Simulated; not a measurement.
# B2W: what changed settings do

Aim: change settings of a sound input for B2W at random, sound and unsound, see how each run ends, and step back from each failure until it runs.

Computed with an electronic-structure code (DFT PBE, scalar-relativistic, plane waves, PAW for the reference; the trials change it, as their inputs show, unless a step's input says otherwise).

13 further runs of the same task are left out: 3 for a known fault of the program, 4 that didn't finish, 6 set aside as unsound or not needed.

## Step 1: The structure to begin with

It takes space group P6/mmm (No. 191, hexagonal). Conventional cell: a = 3.022 Å, b = 3.022 Å, c = 3.382 Å, α = 90.00°, β = 90.00°, γ = 120.00°. B (site symmetry -6m2) is surrounded by 3 B at 1.74 Å and 6 W at 2.43 Å. W (site symmetry 6/mmm) is surrounded by 12 B at 2.43 Å.

Coordinates:

```xyz
3
Lattice="3.0224 0.0000 0.0000 -1.5112 2.6175 0.0000 0.0000 0.0000 3.3820" Properties=species:S:1:pos:R:3 pbc="T T T"
B     0.0000    1.7450    1.6910
B     1.5112    0.8725    1.6910
W     0.0000    0.0000    0.0000
```

The structure comes from the Materials Project (structure only); it is used as listed.

## Step 2: The reference input

Input file input.yaml:

```yaml
crystal:
  lattice:
    - [3.0223864087, 0.0, 0.0]
    - [-1.5111932044, 2.61746341, 0.0]
    - [0.0, 0.0, 3.382029]
  atoms:
    - { symbol: B, position: [0.33333333, 0.66666667, 0.5] }
    - { symbol: B, position: [0.66666667, 0.33333333, 0.5] }
    - { symbol: W, position: [0.0, 0.0, 0.0] }
basis:
  ecutwfc: 420
kpoints:
  mp_grid: { grid: [6, 6, 4] }
hamiltonian:
  xc: pbe
scf:
  occupations: { method: gaussian, width: 0.1 }
output:
  forces: true
  stress: true
  eigenvalues: true
```

Its results, from an earlier run: -3565.6289 eV/atom at zero smearing, pressure -1.80 GPa, largest force 0.000 eV/Å, no gap on the mesh, in 6 SCF cycles and 1.6 s.

Settings here are deliberately varied, not converged. Energies are extrapolated to zero smearing. Many trials also carry a cap on SCF cycles, which stays when other changes are undone.

## Step 3: Trial 1

Input file input.yaml:

```yaml
crystal:
  lattice:
    - [3.0223864087, 0.0, 0.0]
    - [-1.5111932044, 2.61746341, 0.0]
    - [0.0, 0.0, 3.382029]
  atoms:
    - { symbol: B, position: [0.3333333333, 0.6666666667, 0.5] }
    - { symbol: B, position: [0.6666666667, 0.3333333333, 0.5] }
    - { symbol: W, position: [0.0, 0.0, 0.0] }
basis:
  ecutwfc: 420
kpoints:
  mp_grid: { grid: [6, 6, 4] }
hamiltonian:
  xc: lda
scf:
  occupations: { method: tetrahedron, width: 0.05 }
  max_iter: 78
output:
  forces: true
  stress: true
  eigenvalues: true
magnetization:
  spin_polarized: true
  initial_magnetization: 0.0
  spin_locking: { lock_magnetization: hard }
```

Launch:

```
> dft run input.yaml --threads 1 --pin off --max-ram 1331MiB --backend cpu --events-out ev --progress --plain --runs-dir out
```

What it wrote:

```text
Warning: output.forces, output.stress, relax.cell or npt_langevin: where a Kohn–Sham band that disperses or a degenerate level is filled in part under the method tetrahedron, the forces or the stress that this run publishes need not agree with its energy (scf.occupations.method in the input reference, under Limitations); prefer a smearing scheme for the forces or the stress
Warning: scf.occupations.width is set but nothing reads it: it is the width of a smearing, and this deck's scf.occupations.method fills the bands without one; leave width out of the next deck (a restart compares it), or set method to a smearing (fermi_dirac, gaussian, methfessel_paxton, cold)
Warning: output.stress: scf.convergence.dr2_threshold = 1e-7 eV (the SCF's general default) is looser than the 3e-10 eV advised for a printed stress (1e-10 eV for each atom of the cell: 3). What an SCF threshold leaves in a stress goes as its square root, and in the free energy as the threshold itself, and one threshold admits the most on a small cell: of the crystals measured, under no hybrid functional and no lock of the moments, on runs that ended without the residual-converged pass, on stresses that held no estimate of that error, the worst erred by over 100 MPa in a component at 1e-7 eV an atom and by under 5 at 1e-10. Set scf.convergence.dr2_threshold to 3e-10 eV or tighter. The threshold is an SCF's pass mark: one that does not reach it within its budget of iterations ends unconverged, or closes short of it on a stop that the run arms, and scf.convergence.dr2_threshold's page says what that costs each kind of run
Warning: RAYON_NUM_THREADS=1 ignored (pool sized by the plan → 1); use --threads N
Engine: dft, x86_64-unknown-linux-gnu
Pseudopotentials: kind: paw
Pseudopotential: B, paw, valence charge 3, recommended cutoff 420 eV (normal), B.paw
Pseudopotential: W, paw, valence charge 14, recommended cutoff 420 eV (normal), W.paw
Functional definition: SPW92
  exchange = slater_x
  correlation = pw_c
Crystal: 3 atoms, lattice volume = 26.755 Å³
Basis set: ecut = 420 eV, 539 PW (Γ)
Bands: 14, of which v1, the nominal top of the filled ones, is band 10 counted from 1 (9 counted from 0)
Symmetry: 24 space group operations
Space group: P6/mmm (ITA 191), of the structure as read, at distance tolerance 3.0e-5 Å
k-points: 21 of 144
Non-local potential: B, projectors of the file, l = 0: 2, l = 1: 2, l = 2: 1
Non-local potential: W, projectors of the file, l = 0: 3, l = 1: 2, l = 2: 2, l = 3: 1
PAW form: soft (Blöchl's): semilocal exchange-correlation on the pseudo side does not see the compensation charge
PAW frozen core: B, regenerated for the run's functional, and the local potential with it (the file was generated under x = pbe(κ = 0.804, μ = 0.2195149727645171), c = pbe(β = 0.06672455060314922))
PAW frozen core: W, regenerated for the run's functional, and the local potential with it (the file was generated under x = pbe(κ = 0.804, μ = 0.2195149727645171), c = pbe(β = 0.06672455060314922))
PAW one-centre angular grid: B, 110 points (default); XC on 64 Gauss nodes
PAW one-centre angular grid: W, 590 points (default); XC on 64 Gauss nodes
Initial density: superposition of atomic densities (chi_scale 0.1, normalization cell, long waves kept (reshape's long-wave potential 0.00 eV rms))
Initial wavefunctions: pseudopotential atomic-orbital guess
Functional: x = slater, c = lda
SCF iter   1: F=—  HF=-10431.811986 eV  |F-HF|=—  |Δ(HF+E_count)|=         —  Δρ=6.05e-2 (↑6.05e-2 ↓6.05e-2)  dr2=7.78e0  dr2_m=0.00e0  M=0.000 μB ∫|m|=0.000 μB  β_m=0.30  ethr=3.10e-3  ⟨swp⟩=5.9  Hψ=1449  notcnv=0
preconditioner: auto → none  [metal: no gap  n_scr=8 (ndim 8)  ℏωp=24.9 eV  f_vac=0.000  sad-step TF]
SCF iter   2: F=—  HF=-10430.478865 eV  |F-HF|=—  |Δ(HF+E_count)|=    1.33e0  Δρ=3.61e-2 (↑3.61e-2 ↓3.61e-2)  dr2=2.74e0  dr2_m=0.00e0  M=0.000 μB ∫|m|=0.000 μB  β_m=0.51  ethr=3.10e-3  ⟨swp⟩=2.1  Hψ=584  notcnv=0
SCF iter   3: F=—  HF=-10429.752485 eV  |F-HF|=—  |Δ(HF+E_count)|=   7.26e-1  Δρ=3.75e-3 (↑3.75e-3 ↓3.75e-3)  dr2=7.84e-3  dr2_m=0.00e0  M=0.000 μB ∫|m|=0.000 μB  β_m=0.64  ethr=3.10e-3  ⟨swp⟩=2.9  Hψ=566  notcnv=0
SCF iter   4: F=—  HF=-10429.755841 eV  |F-HF|=—  |Δ(HF+E_count)|=   3.36e-3  Δρ=8.35e-4 (↑8.35e-4 ↓8.35e-4)  dr2=4.08e-4  dr2_m=0.00e0  M=0.000 μB ∫|m|=0.000 μB  β_m=0.65  ethr=3.92e-5  ⟨swp⟩=2.0  Hψ=756  notcnv=0
SCF iter   5: F=—  HF=-10429.756202 eV  |F-HF|=—  |Δ(HF+E_count)|=   3.62e-4  Δρ=2.51e-4 (↑2.51e-4 ↓2.51e-4)  dr2=3.22e-5  dr2_m=0.00e0  M=0.000 μB ∫|m|=0.000 μB  β_m=0.81  ethr=2.04e-6  ⟨swp⟩=2.7  Hψ=518  notcnv=0
SCF iter   6: F=—  HF=-10429.756196 eV  |F-HF|=—  |Δ(HF+E_count)|=   6.52e-6  Δρ=2.62e-5 (↑2.62e-5 ↓2.62e-5)  dr2=6.81e-7  dr2_m=0.00e0  M=0.000 μB ∫|m|=0.000 μB  β_m=0.79  ethr=1.61e-7  ⟨swp⟩=2.2  Hψ=454  notcnv=0
SCF iter   7: F=-10429.756213 eV  HF=-10429.756213 eV  |F-HF|=2.36e-8  |Δ(HF+E_count)|=   1.79e-5  Δρ=6.55e-6 (↑6.55e-6 ↓6.55e-6)  dr2=3.67e-8  dr2_m=0.00e0  M=0.000 μB ∫|m|=0.000 μB  ethr=5.00e-10  ⟨swp⟩=4.5  Hψ=1017  notcnv=0
SCF 1 converged in 7 iterations: F = -10429.756213 eV  dr2 = 3.67e-8
this state was not tested for a lower state beside it, because cold or Methfessel-Paxton smearing, or corrected tetrahedra, fill the levels in a way that the test cannot read (fill_not_monotonic; see scf.lower_state_search)
SCF converged after 7 iterations
Magnetization: 0.0000 μB (10.0000 up, 10.0000 down)
Absolute magnetization: 0.0000 μB (∫|ρ↑−ρ↓|)
Spin contamination: 0.0000 ħ² per cell (⟨S²⟩ above its minimum at these occupations)
Per-site moments (μB) at R_I (Å): [(0.0, 0.7198024377482147), (0.0, 0.7198024377482147), (0.0, 1.0023384945329805)]
Free energy (F): -10429.756213 eV
Harris-Foulkes:  -10429.756213 eV  (|F-HF|=2.36e-8)
Internal energy: -10429.755120 eV  (E = F + TS)
E sigma→0 (E₀):  -10429.756213 eV
Entropy (-TS):   -0.001093 eV (-0.364 meV/atom)
Fermi energy:    19.926226 (↑ 19.926226, ↓ 19.926226) eV
--- Per-component energies (eV) ---
  E_band       = -64.023121
  E_kinetic    = 555.700235
  E_local      = -714.198828  (includes V_loc(G=0)·N_el)
  E_nonlocal   = 29.531812
  E_hartree    = 260.191035
  E_xc         = -331.388815
  E_vxc        = -318.165900  (∫ρ·V_xc dr)
  E_paw        = -8455.299827  (= ΣΔE_a)
  E_vpaw       = -137.271981  (= ΣTr[D̂ρ^β])
  E_aug_tail   = -0.000054  (compensation charges beyond the density's cutoff)
  E_ewald      = -1774.665500
  E_core_change = 0.374822  (= ΣΔE_core)
  E_smearing   = -0.001093  (= −TS)
  E_closure    = -0.000000  (closes the sum)
  Σ components = -10429.756213   (vs F -10429.756213, Δ=0.00e0)
--- Forces (eV/Å), atoms counted from 1 ---
  atom   1  B     -0.00000000     0.00000000     0.00000000
  atom   2  B      0.00000000    -0.00000000     0.00000000
  atom   3  W     -0.00000000     0.00000000     0.00000000
  max |Σ_I F_I| component: 3.70e-17 eV/Å
--- Stress (GPa, compression-positive) ---
      -14.570784       0.000000       0.000000
        0.000000     -14.570784       0.000000
        0.000000       0.000000     -14.192605
  P = ⅓ Tr σ = -14.4447 GPa (-144.447 kbar)
--- Band table (eV; the first three rows and the last of 42) ---
  k-point 0 ↑: bands = ["-55.0397", "-19.3441", "-19.0724", "-19.0724", "4.3771", "14.3525", "15.1799", "15.1799", "15.5729", "20.3938", "20.3938", "22.1364", "22.1364", "24.2200"]
  k-point 1 ↑: bands = ["-55.0377", "-19.4220", "-19.0666", "-19.0666", "5.3072", "11.7478", "15.8611", "15.8611", "17.5543", "18.7280", "18.7280", "20.5057", "20.5057", "24.7990"]
  k-point 2 ↑: bands = ["-55.0358", "-19.4987", "-19.0608", "-19.0608", "6.9395", "9.3558", "17.7783", "17.7783", "17.7877", "17.7877", "17.8173", "17.8173", "19.0099", "24.5524"]
  k-point 20 ↓: bands = ["-54.9969", "-19.4389", "-19.4389", "-19.3801", "9.2915", "9.2915", "12.7589", "14.6386", "14.6386", "21.0151", "23.0319", "23.9453", "23.9453", "24.3570"]
```

It took 2 s on 1 thread of an x86-64 CPU, shared host; peak memory 0.29 GiB.

The run converges in 7 SCF iterations on 21 irreducible k-points: pressure -14.44 GPa, no gap on the mesh, cell moment 0.00 μB. It warns that no starting moments were given; that the state wasn't tested for a lower one; that forces and stress under tetrahedra may miss the energy's slope.

## Step 4: Trial 2

Input file input.yaml:

```yaml
crystal:
  lattice:
    - [3.0223864087, 0.0, 0.0]
    - [-1.5111932044, 2.61746341, 0.0]
    - [0.0, 0.0, 3.382029]
  atoms:
    - { symbol: B, position: [0.3333333333, 0.6666666667, 0.5] }
    - { symbol: B, position: [0.6666666667, 0.3333333333, 0.5] }
    - { symbol: W, position: [0.0, 0.0, 0.0] }
basis:
  ecutwfc: 280
kpoints:
  mp_grid: { grid: [0, 4, 4] }
hamiltonian:
  xc: rpbe
scf:
  occupations: { method: gaussian, width: 0.1 }
  n_extra_bands: 20
  max_iter: 72
output:
  forces: true
  stress: true
  eigenvalues: true
```

Launch:

```
> dft run input.yaml --threads 1 --pin off --max-ram 1331MiB --backend cpu --events-out ev --progress --plain --runs-dir out
```

What it wrote:

```text
Error: invalid value for `kpoints.mp_grid.grid`: each dimension must be in 1..=255
```

Run time: 0.43 s. Hardware: 1 thread, shared host; peak memory 0.09 GiB.

The program refuses the input.

## Step 5: Trial 2, with the k-points set back

Edit input.yaml of step 4 so:

```diff
@@ -12,3 +12,3 @@
 kpoints:
-  mp_grid: { grid: [0, 4, 4] }
+  mp_grid: { grid: [6, 6, 4] }
 hamiltonian:
```

Launch:

```
> dft run input.yaml --threads 1 --pin off --max-ram 1331MiB --backend cpu --events-out ev --progress --plain --runs-dir out
```

What it wrote:

```text
Warning: basis.ecutwfc = 280 eV is below the records' recommended 420 eV, and the density's cutoff is lower with it unless basis.ecutrho_ratio is high enough to keep the records' density cutoff: compare with a run at a higher cutoff
Warning: RAYON_NUM_THREADS=1 ignored (pool sized by the plan → 1); use --threads N
scf.n_extra_bands = 20 over 10 filled bands (N_el = 20.0): the run solves 30 bands
Engine: dft, x86_64-unknown-linux-gnu
Pseudopotentials: kind: paw
Pseudopotential: B, paw, valence charge 3, recommended cutoff 420 eV (normal), B.paw
Pseudopotential: W, paw, valence charge 14, recommended cutoff 420 eV (normal), W.paw
Functional definition: RPBE
  parameter kappa = 0.804
  parameter beta = 0.06672455060314922
  exchange = rpbe_x(kappa = kappa, mu = beta*pi^2/3)
  correlation = pbe_c(beta = beta)
Crystal: 3 atoms, lattice volume = 26.755 Å³
Basis set: ecut = 280 eV, 291 PW (Γ), exchange–correlation on 36×36×40 points (8 copies of the dense FFT grid, shifted against one another)
Bands: 30, of which v1, the nominal top of the filled ones, is band 10 counted from 1 (9 counted from 0)
Symmetry: 24 space group operations
Space group: P6/mmm (ITA 191), of the structure as read, at distance tolerance 3.0e-5 Å
k-points: 21 of 144
Non-local potential: B, projectors of the file, l = 0: 2, l = 1: 2, l = 2: 1
Non-local potential: W, projectors of the file, l = 0: 3, l = 1: 2, l = 2: 2, l = 3: 1
PAW form: soft (Blöchl's): semilocal exchange-correlation on the pseudo side does not see the compensation charge
PAW frozen core: B, regenerated for the run's functional, and the local potential with it (the file was generated under x = pbe(κ = 0.804, μ = 0.2195149727645171), c = pbe(β = 0.06672455060314922))
PAW frozen core: W, regenerated for the run's functional, and the local potential with it (the file was generated under x = pbe(κ = 0.804, μ = 0.2195149727645171), c = pbe(β = 0.06672455060314922))
PAW one-centre angular grid: B, 110 points (default); XC on 64 Gauss nodes
PAW one-centre angular grid: W, 590 points (default); XC on 64 Gauss nodes
Initial density: superposition of atomic densities (neutral atoms: chi_scale 0, normalization atom), corrected by the library's trained network
Initial wavefunctions: pseudopotential atomic-orbital guess
Functional: x = rpbe, c = pbe(β = 0.06672455060314922)
SCF iter   1: F=—  HF=-10711.492606 eV  |F-HF|=—  |Δ(HF+E_count)|=         —  Δρ=8.58e-3  dr2=9.07e-3  ethr=1.77e-3  ⟨swp⟩=5.0  Hψ=2735  notcnv=0  defer=87
preconditioner: auto → none  [insulator: Δε(μ)=0.320 eV  Ē_g=23.433 eV  σ=0.100 eV  W_gap=0.53  n_scr=8 (ndim 8)  ℏωp=24.9 eV  f_vac=0.000  D(μ)=2.10/eV (n_scr^D=22)  ε∞_Penn≈2.1]
SCF iter   2: F=—  HF=-10711.491624 eV  |F-HF|=—  |Δ(HF+E_count)|=   9.82e-4  Δρ=4.18e-3  dr2=1.54e-3  ethr=4.53e-5  ⟨swp⟩=1.0  Hψ=798  notcnv=0  defer=105
SCF iter   3: F=—  HF=-10711.491895 eV  |F-HF|=—  |Δ(HF+E_count)|=   2.71e-4  Δρ=6.68e-4  dr2=4.54e-5  ethr=7.68e-6  ⟨swp⟩=1.9  Hψ=431  notcnv=0  defer=105
SCF iter   4: F=—  HF=-10711.491929 eV  |F-HF|=—  |Δ(HF+E_count)|=   3.43e-5  Δρ=9.91e-5  dr2=1.22e-6  ethr=2.27e-7  ⟨swp⟩=2.4  Hψ=474  notcnv=0  defer=105
SCF iter   5: F=—  HF=-10711.491929 eV  |F-HF|=—  |Δ(HF+E_count)|=   3.13e-7  Δρ=1.93e-5  dr2=1.04e-7  ethr=6.12e-9  ⟨swp⟩=1.1  Hψ=370  notcnv=0  defer=105
SCF iter   6: F=-10711.491929 eV  HF=-10711.491929 eV  |F-HF|=3.09e-10  |Δ(HF+E_count)|=   1.35e-8  Δρ=1.60e-6  dr2=6.18e-10  ethr=5.00e-10  ⟨swp⟩=7.7  Hψ=2924  notcnv=0
SCF 1 converged in 6 iterations: F = -10711.491929 eV  dr2 = 6.18e-10
SCF converged after 6 iterations
Free energy (F): -10711.491929 eV
Harris-Foulkes:  -10711.491929 eV  (|F-HF|=3.09e-10)
Internal energy: -10711.482067 eV  (E = F + TS)
E sigma→0 (E₀):  -10711.486998 eV
Entropy (-TS):   -0.009862 eV (-3.287 meV/atom)
Fermi energy:    20.222364 eV
--- Per-component energies (eV) ---
  E_band       = -57.541338
  E_kinetic    = 555.140643
  E_local      = -702.554303  (includes V_loc(G=0)·N_el)
  E_nonlocal   = 20.290805
  E_hartree    = 258.578232
  E_xc         = -334.066669
  E_vxc        = -318.394142  (∫ρ·V_xc dr)
  E_paw        = -8734.166007  (= ΣΔE_a)
  E_vpaw       = -129.180835  (= ΣTr[D̂ρ^β])
  E_aug_tail   = -0.000544  (compensation charges beyond the density's cutoff)
  E_ewald      = -1774.665500
  E_core_change = -0.038724  (= ΣΔE_core)
  E_smearing   = -0.009862  (= −TS)
  E_closure    = -0.000000  (closes the sum)
  Σ components = -10711.491929   (vs F -10711.491929, Δ=0.00e0)
--- Forces (eV/Å), atoms counted from 1 ---
  atom   1  B      0.00000000     0.00000000     0.00000000
  atom   2  B     -0.00000000    -0.00000000     0.00000000
  atom   3  W     -0.00000000    -0.00000000     0.00000000
  max |Σ_I F_I| component: 3.70e-17 eV/Å
--- Stress (GPa, compression-positive) ---
        1.567084       0.000000       0.000000
        0.000000       1.567084       0.000000
        0.000000       0.000000       6.473980
  P = ⅓ Tr σ = 3.2027 GPa (32.027 kbar)
--- Band table (eV; the first three rows and the last of 21) ---
  k-point 0: bands = ["-54.7783", "-19.0824", "-18.7782", "-18.7782", "4.5786", "14.7401", "15.6128", "15.6128", "15.9220", "20.8273", "20.8273", "22.6458", "22.6458", "24.6238", "24.6238", "25.3188", "27.3874", "28.1447", "36.1099", "36.1099", "39.7741", "40.2077", "45.9867", "47.9837", "48.8574", "48.8574", "50.0598", "50.0598", "52.6621", "52.6621"]
  k-point 1: bands = ["-54.7760", "-19.1580", "-18.7681", "-18.7681", "5.5029", "12.1007", "16.3023", "16.3023", "17.9598", "19.1486", "19.1486", "20.9915", "20.9915", "25.1586", "27.8357", "27.8357", "28.2105", "29.7706", "34.5953", "38.8621", "38.8621", "40.9379", "43.6627", "44.0202", "44.0202", "49.5179", "49.5179", "50.4744", "53.4101", "53.4101"]
  k-point 2: bands = ["-54.7742", "-19.2304", "-18.7645", "-18.7645", "7.0794", "9.7282", "18.1945", "18.1945", "18.2294", "18.2294", "18.2835", "18.2835", "19.4565", "25.0241", "28.2582", "30.9286", "31.2130", "31.2130", "33.5878", "39.1336", "39.7233", "39.7233", "41.7901", "42.7990", "42.7990", "47.5012", "47.5012", "51.5852", "55.0765", "55.0765"]
  k-point 20: bands = ["-54.7363", "-19.1436", "-19.1436", "-19.1142", "9.5423", "9.5423", "13.1209", "15.0064", "15.0064", "21.4326", "23.4887", "24.3416", "24.3416", "24.8120", "24.8120", "29.8061", "29.8061", "31.1137", "35.4688", "35.4688", "38.2598", "43.4537", "44.0571", "44.0571", "45.7356", "46.0778", "46.0778", "51.7241", "51.7241", "52.8062"]
```

It took 1.8 s on 1 thread of an x86-64 CPU, shared host; peak memory 0.28 GiB.

The run converges in 6 SCF iterations on 21 irreducible k-points: pressure 3.20 GPa, no gap on the mesh. It warns that the cutoff lies under the recommended one.

(Continued in part 2 of 2.)
